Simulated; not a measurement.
**C2H4AlN: a spread of methods and bases**

How do the results and run time of C2H4AlN respond when the settings are drawn wide?

Program: an electronic-structure code, Gaussian basis. Level of theory: the settings change from run to run. These are calculated values, not measurements.

1 further run of the same task is left out (it didn't finish).

## 1. The geometry

An earlier PBE0-D4 in a triple-zeta def2 set relaxation fixed the geometry.

SMILES `N#C[CH2][AlH2]`, 8 atoms, charge 0, spin multiplicity 1.

Atoms are counted from 1 here; the program's logs count them from 0.

Bond lengths: N1–C2 1.155 Å, C2–C3 1.439 Å, C3–Al4 1.991 Å, C3–H5 1.091 Å, C3–H6 1.091 Å, Al4–H7 1.579 Å, Al4–H8 1.579 Å. Angles: N1–C2–C3 172.8°, C2–C3–Al4 98.1°, C2–C3–H5 110.6°, C2–C3–H6 110.6°, Al4–C3–H5 113.5°, Al4–C3–H6 113.5°, H5–C3–H6 109.9°, C3–Al4–H7 117.8°, C3–Al4–H8 117.8°, H7–Al4–H8 124.3°.

## 2. BHLYP/6-31G*

Set apart from the defaults: relativity set to scalar.

in.yaml reads:

```yaml
crystal:
  periodic: [false, false, false]
  atoms:
    - {symbol: N, position_ang: [-0.896330, 1.149898, 1.891674]}
    - {symbol: C, position_ang: [-0.113365, 0.891797, 1.082705]}
    - {symbol: C, position_ang: [0.744383, 0.447738, 0.015769]}
    - {symbol: Al, position_ang: [-0.454950, -0.945397, -0.748024]}
    - {symbol: H, position_ang: [1.677889, 0.047588, 0.414747]}
    - {symbol: H, position_ang: [0.955072, 1.266817, -0.673767]}
    - {symbol: H, position_ang: [-1.475597, -0.505099, -1.869453]}
    - {symbol: H, position_ang: [-0.345002, -2.410441, -0.169451]}
basis:
  gaussian: {orbitals: "6-31G*"}
hamiltonian: {xc: {name: BHLYP}, pseudopotentials: {relativity: scalar}}
```

Started as:

```sh
$ dft run in.yaml --threads 2 --pin off --events-out ev --progress --plain --max-ram 4352MiB
```

Log:

```text
Functional definition: BHLYP
  name "BHLYP"
  cite "Becke, J. Chem. Phys. 98, 1372 (1993) doi:10.1063/1.464304"
  cite "Becke, Phys. Rev. A 38, 3098 (1988) doi:10.1103/PhysRevA.38.3098"
  cite "Lee, Yang & Parr, Phys. Rev. B 37, 785 (1988) doi:10.1103/PhysRevB.37.785"
  parameter a = 0.5
  exchange = (1 - a)*b88_x + a*exact_x
  correlation = lyp_c
718 factors; integrals over basis functions are off by at most 7.2e-4 eV
mean field evaluation 1: about -10230.7616 eV, gradient 4.0e1 eV
mean field evaluation 2: about -10229.7895 eV, gradient 4.7e1 eV
mean field evaluation 4: about -10234.4062 eV, gradient 1.8e0 eV
mean field evaluation 8: about -10234.8102 eV, gradient 2.6e-1 eV
mean field evaluation 16: about -10234.8103 eV, gradient 1.4e-5 eV
mean field -10234.81033850 eV, -376.1223425364 hartree, gradient 1.6e-5 eV, S^2 0.000000; 0 other end points of the search recorded, 0 dependent functions left out
reference -10234.81050447 eV, -376.1223486357 hartree; 18, 18 occupied and 54, 54 virtual orbitals, 718 factors
Total energy: -10234.81050447 eV, -376.1223486357 hartree
Relativity: scalar
```

Wall time 1 s (2 threads of Arm Neoverse V2, shared host).

## 3. SVWN5/6-31++G**

Set apart from the defaults: charge +1, multiplicity 2, restricted open-shell orbitals, high accuracy, the search for lower states set to light.

Changes to in.yaml since step 2:

```diff
@@ -12,3 +12,8 @@
 basis:
-  gaussian: {orbitals: "6-31G*"}
-hamiltonian: {xc: {name: BHLYP}, pseudopotentials: {relativity: scalar}}
+  gaussian: {orbitals: "6-31++G**"}
+total_charge: 1
+magnetization: {spin_polarized: false, initial_magnetization: 1}
+hamiltonian: {xc: {name: SVWN5}}
+accuracy: high
+scf: {lower_state_search: light}
+output: {forces: true}
```

The command is unchanged.

Log:

```text
Functional definition: SVWN5
  name "SVWN5"
  cite "Dirac, Proc. Camb. Phil. Soc. 26, 376 (1930) doi:10.1017/S0305004100016108"
  cite "Slater, Phys. Rev. 81, 385 (1951) doi:10.1103/PhysRev.81.385"
  cite "Vosko, Wilk & Nusair, Can. J. Phys. 58, 1200 (1980) doi:10.1139/p80-159"
  exchange = slater_x
  correlation = vwn5_c
2162 factors; integrals over basis functions are off by at most 3.6e-9 eV
mean field evaluation 1: about -10133.4271 eV, gradient 8.5e1 eV
mean field evaluation 2: about -10133.4224 eV, gradient 8.5e1 eV
mean field evaluation 4: about -10080.9874 eV, gradient 1.3e2 eV
mean field evaluation 8: about -10151.0072 eV, gradient 1.9e1 eV
mean field evaluation 16: about -10153.6236 eV, gradient 3.4e-1 eV
mean field evaluation 32: about -10153.5737 eV, gradient 1.3e0 eV
mean field evaluation 64: about -10099.3909 eV, gradient 8.8e1 eV
mean field evaluation 96: about -10152.3835 eV, gradient 1.8e1 eV
mean field -10153.62567120 eV, -373.1388610419 hartree, gradient 1.5e-8 eV, S^2 0.750000; 8 other end points of the search recorded, 0 dependent functions left out
the calculation of the forces begins
reference -10153.62567828 eV, -373.1388613021 hartree; 18, 17 occupied and 86, 87 virtual orbitals, 2162 factors
Total energy: -10153.62567828 eV, -373.1388613021 hartree
Atom 0 at    -0.896330     1.149898     1.891674 Å, force    -2.425242     0.910956     2.630702 eV/Å
Atom 1 at    -0.113365     0.891797     1.082705 Å, force     2.983066    -1.432377    -3.585169 eV/Å
Atom 2 at     0.744383     0.447738     0.015769 Å, force    -0.097022     2.084860     2.400551 eV/Å
Atom 3 at    -0.454950    -0.945397    -0.748024 Å, force    -0.948921    -1.298996    -0.826869 eV/Å
Atom 4 at     1.677889     0.047588     0.414747 Å, force     0.376224    -0.861269     0.068439 eV/Å
Atom 5 at     0.955072     1.266817    -0.673767 Å, force    -0.256086     0.204735    -0.883812 eV/Å
Atom 6 at    -1.475597    -0.505099    -1.869453 Å, force    -0.009459     0.522100    -0.192803 eV/Å
Atom 7 at    -0.345002    -2.410441    -0.169451 Å, force     0.377441    -0.130008     0.388959 eV/Å
Dipole moment:     0.502586    -0.309143    -0.679705 e Å
```

Wall time 8 s (2 threads of Arm Neoverse V2, shared host).

Largest force 4.879 eV/Å.

## 4. B2PLYP/pcseg-2

Changes to in.yaml since step 3:

```diff
@@ -12,8 +12,4 @@
 basis:
-  gaussian: {orbitals: "6-31++G**"}
-total_charge: 1
-magnetization: {spin_polarized: false, initial_magnetization: 1}
-hamiltonian: {xc: {name: SVWN5}}
-accuracy: high
-scf: {lower_state_search: light}
+  gaussian: {orbitals: pcseg-2}
+hamiltonian: {xc: {name: B2PLYP}}
 output: {forces: true}
```

The command is unchanged.

Log:

```text
Functional definition: B2PLYP
  name "B2PLYP"
  cite "Grimme, J. Chem. Phys. 124, 034108 (2006) doi:10.1063/1.2148954"
  cite "Becke, Phys. Rev. A 38, 3098 (1988) doi:10.1103/PhysRevA.38.3098"
  cite "Lee, Yang & Parr, Phys. Rev. B 37, 785 (1988) doi:10.1103/PhysRevB.37.785"
  parameter a = 0.53
  parameter c = 0.27
  exchange = (1 - a)*b88_x + a*exact_x
  correlation = (1 - c)*lyp_c + c*(mp2_os + mp2_ss)
1080 factors; integrals over basis functions are off by at most 7.6e-4 eV
mean field evaluation 1: about -10210.7394 eV, gradient 4.4e1 eV
mean field evaluation 2: about -10210.8888 eV, gradient 4.4e1 eV
mean field evaluation 4: about -10215.0155 eV, gradient 1.1e1 eV
mean field evaluation 8: about -10215.2824 eV, gradient 2.6e-1 eV
mean field evaluation 16: about -10215.2826 eV, gradient 1.5e-4 eV
mean field -10215.28257278 eV, -375.4047103824 hartree, gradient 4.2e-6 eV, S^2 0.000000; 0 other end points of the search recorded, 0 dependent functions left out
8 core orbitals not correlated: weight in the atoms' cores, before any rotation towards them, 1.000 or more for the frozen orbitals, at most 0.000 for the correlated occupied ones
reference -10215.28275910 eV, -375.4047172298 hartree; 10, 10 occupied and 162, 162 virtual orbitals, 1080 factors
second order -19.48786707 eV of doubles, -0.00000000 eV of singles
the calculation of the forces begins
Total energy: -10220.54448321 eV, -375.5980820242 hartree
Atom 0 at    -0.896330     1.149898     1.891674 Å, force    -0.514717     0.179506     0.542939 eV/Å
Atom 1 at    -0.113365     0.891797     1.082705 Å, force     0.409252    -0.048879    -0.326505 eV/Å
Atom 2 at     0.744383     0.447738     0.015769 Å, force     0.203203    -0.067043    -0.209954 eV/Å
Atom 3 at    -0.454950    -0.945397    -0.748024 Å, force    -0.055309    -0.126771    -0.105461 eV/Å
Atom 4 at     1.677889     0.047588     0.414747 Å, force    -0.103615     0.064939    -0.046553 eV/Å
Atom 5 at     0.955072     1.266817    -0.673767 Å, force    -0.011039    -0.091525     0.092886 eV/Å
Atom 6 at    -1.475597    -0.505099    -1.869453 Å, force     0.093361    -0.051525     0.112316 eV/Å
Atom 7 at    -0.345002    -2.410441    -0.169451 Å, force    -0.021135     0.141298    -0.059668 eV/Å
Dipole moment:     0.522069    -0.258384    -0.636072 e Å
```

Wall time 8.5 s (2 threads of Arm Neoverse V2, shared host); peak memory 0.55 GiB.

Largest force 0.769 eV/Å, dipole 4.14 D.

## 5. B2PLYP/aug-pcseg-2

Options: unrestricted orbitals, a point charge of 1.00 e beside it, high accuracy.

Changes to in.yaml since step 4:

```diff
@@ -12,4 +12,6 @@
 basis:
-  gaussian: {orbitals: pcseg-2}
+  gaussian: {orbitals: aug-pcseg-2, point_charges: [{charge: 1.00, position_ang: [4.925, -0.527, 0.408]}]}
+magnetization: {spin_polarized: true, initial_magnetization: 0}
 hamiltonian: {xc: {name: B2PLYP}}
+accuracy: high
 output: {forces: true}
```

The command is unchanged.

Log:

```text
Functional definition: B2PLYP
  name "B2PLYP"
  cite "Grimme, J. Chem. Phys. 124, 034108 (2006) doi:10.1063/1.2148954"
  cite "Becke, Phys. Rev. A 38, 3098 (1988) doi:10.1103/PhysRevA.38.3098"
  cite "Lee, Yang & Parr, Phys. Rev. B 37, 785 (1988) doi:10.1103/PhysRevB.37.785"
  parameter a = 0.53
  parameter c = 0.27
  exchange = (1 - a)*b88_x + a*exact_x
  correlation = (1 - c)*lyp_c + c*(mp2_os + mp2_ss)
4228 factors; integrals over basis functions are off by at most 3.3e-9 eV
mean field evaluation 1: about -10210.5593 eV, gradient 3.1e1 eV
mean field evaluation 2: about -10210.6689 eV, gradient 3.1e1 eV
mean field evaluation 4: about -10214.9445 eV, gradient 5.9e0 eV
mean field evaluation 8: about -10215.0934 eV, gradient 2.1e-1 eV
mean field evaluation 16: about -10215.0937 eV, gradient 1.1e-4 eV
mean field -10215.09367175 eV, -375.3977683978 hartree, gradient 9.1e-8 eV, S^2 0.000000; 0 other end points of the search recorded, 0 dependent functions left out
8 core orbitals not correlated: weight in the atoms' cores, before any rotation towards them, 1.000 or more for the frozen orbitals, at most 0.000 for the correlated occupied ones
reference -10215.09370385 eV, -375.3977695771 hartree; 10, 10 occupied and 262, 262 virtual orbitals, 4228 factors
second order -19.78828530 eV of doubles, -0.00000000 eV of singles
the calculation of the forces begins
Total energy: -10220.43654088 eV, -375.5941152165 hartree
Atom 0 at    -0.896330     1.149898     1.891674 Å, force    -0.475383     0.152311     0.521176 eV/Å
Atom 1 at    -0.113365     0.891797     1.082705 Å, force     0.430677    -0.049954    -0.263279 eV/Å
Atom 2 at     0.744383     0.447738     0.015769 Å, force     0.270327     0.092472    -0.301607 eV/Å
Atom 3 at    -0.454950    -0.945397    -0.748024 Å, force    -0.549193    -0.289779    -0.269435 eV/Å
Atom 4 at     1.677889     0.047588     0.414747 Å, force     0.016889    -0.005282     0.067051 eV/Å
Atom 5 at     0.955072     1.266817    -0.673767 Å, force    -0.017991    -0.075788     0.059738 eV/Å
Atom 6 at    -1.475597    -0.505099    -1.869453 Å, force     0.191370    -0.009771     0.158172 eV/Å
Atom 7 at    -0.345002    -2.410441    -0.169451 Å, force     0.129813     0.165791    -0.016538 eV/Å
Dipole moment:     0.197932    -0.213847    -0.622454 e Å
```

Run time: 2.3 min. Hardware: 2 threads of Arm Neoverse V2, shared host; peak memory 2.5 GiB.

Largest force 0.722 eV/Å, dipole 3.30 D, ⟨S²⟩ 0.000.

## 6. wPBEh/def2-TZVPD

Options: atoms shaken by 0.03 Å, relativity set to scalar.

in.yaml reads:

```yaml
crystal:
  periodic: [false, false, false]
  atoms:
    - {symbol: N, position_ang: [-0.905027, 1.246862, 1.899305]}
    - {symbol: C, position_ang: [-0.099161, 0.832875, 1.086406]}
    - {symbol: C, position_ang: [0.755402, 0.455383, -0.009867]}
    - {symbol: Al, position_ang: [-0.398050, -0.911434, -0.723175]}
    - {symbol: H, position_ang: [1.644237, 0.020928, 0.388618]}
    - {symbol: H, position_ang: [0.991082, 1.201248, -0.644611]}
    - {symbol: H, position_ang: [-1.525178, -0.497563, -1.908870]}
    - {symbol: H, position_ang: [-0.348121, -2.443836, -0.158263]}
basis:
  gaussian: {orbitals: def2-TZVPD}
hamiltonian: {xc: {name: wPBEh}, pseudopotentials: {relativity: scalar}}
output: {forces: true}
```

Launched as before.

Log:

```text
Functional definition: wPBEh
  name "wPBEh"
  cite "Heyd, Scuseria & Ernzerhof, J. Chem. Phys. 118, 8207 (2003) doi:10.1063/1.1564060"
  cite "Krukau, Vydrov, Izmaylov & Scuseria, J. Chem. Phys. 125, 224106 (2006) doi:10.1063/1.2404663"
  cite "Heyd & Scuseria, J. Chem. Phys. 120, 7274 (2004) doi:10.1063/1.1668634"
  cite "Ernzerhof & Perdew, J. Chem. Phys. 109, 3313 (1998) doi:10.1063/1.476928"
  cite "Perdew, Burke & Ernzerhof, Phys. Rev. Lett. 77, 3865 (1996) doi:10.1103/PhysRevLett.77.3865"
  parent pbe
  parameter a = 0.25
  parameter omega = 0.11/bohr
  exchange = wpbe_x - a*pbe_x_sr(omega) + a*exact_x_sr(omega)
  correlation = pbe_c
1025 factors; their error is unknown
141 factors; integrals over basis functions are off by at most 1.2e-6 eV
mean field evaluation 1: about -10225.3595 eV, gradient 5.3e1 eV
mean field evaluation 2: about -10220.5730 eV, gradient 6.6e1 eV
mean field evaluation 4: about -10231.5914 eV, gradient 5.0e0 eV
mean field evaluation 8: about -10231.6740 eV, gradient 3.3e-1 eV
mean field -10231.67414054 eV, -376.0070893869 hartree, gradient 6.2e-5 eV, S^2 0.000000; 0 other end points of the search recorded, 0 dependent functions left out
the calculation of the forces begins
reference -10231.67419358 eV, -376.0070913362 hartree; 18, 18 occupied and 172, 172 virtual orbitals, 1025 factors
Total energy: -10231.67419358 eV, -376.0070913362 hartree
Relativity: scalar
Atom 0 at    -0.905027     1.246862     1.899305 Å, force     4.018538    -2.473460    -4.031848 eV/Å
Atom 1 at    -0.099161     0.832875     1.086406 Å, force    -3.916573     3.038784     3.735932 eV/Å
Atom 2 at     0.755402     0.455383    -0.009867 Å, force    -0.891080    -2.307648     2.504567 eV/Å
Atom 3 at    -0.398050    -0.911434    -0.723175 Å, force    -1.549530    -1.101827    -1.109005 eV/Å
Atom 4 at     1.644237     0.020928     0.388618 Å, force     0.846676    -0.418171     0.287148 eV/Å
Atom 5 at     0.991082     1.201248    -0.644611 Å, force     0.573346     2.809171    -2.044802 eV/Å
Atom 6 at    -1.525178    -0.497563    -1.908870 Å, force     0.833045    -0.226399     0.820546 eV/Å
Atom 7 at    -0.348121    -2.443836    -0.158263 Å, force     0.085577     0.679550    -0.162539 eV/Å
Dipole moment:     0.614009    -0.212517    -0.558722 e Å
```

It took 3.9 s on 2 threads of Arm Neoverse V2, shared host; peak memory 0.43 GiB.

Largest force 6.207 eV/Å, dipole 4.12 D.

(Part 1 of 2 ends here.)
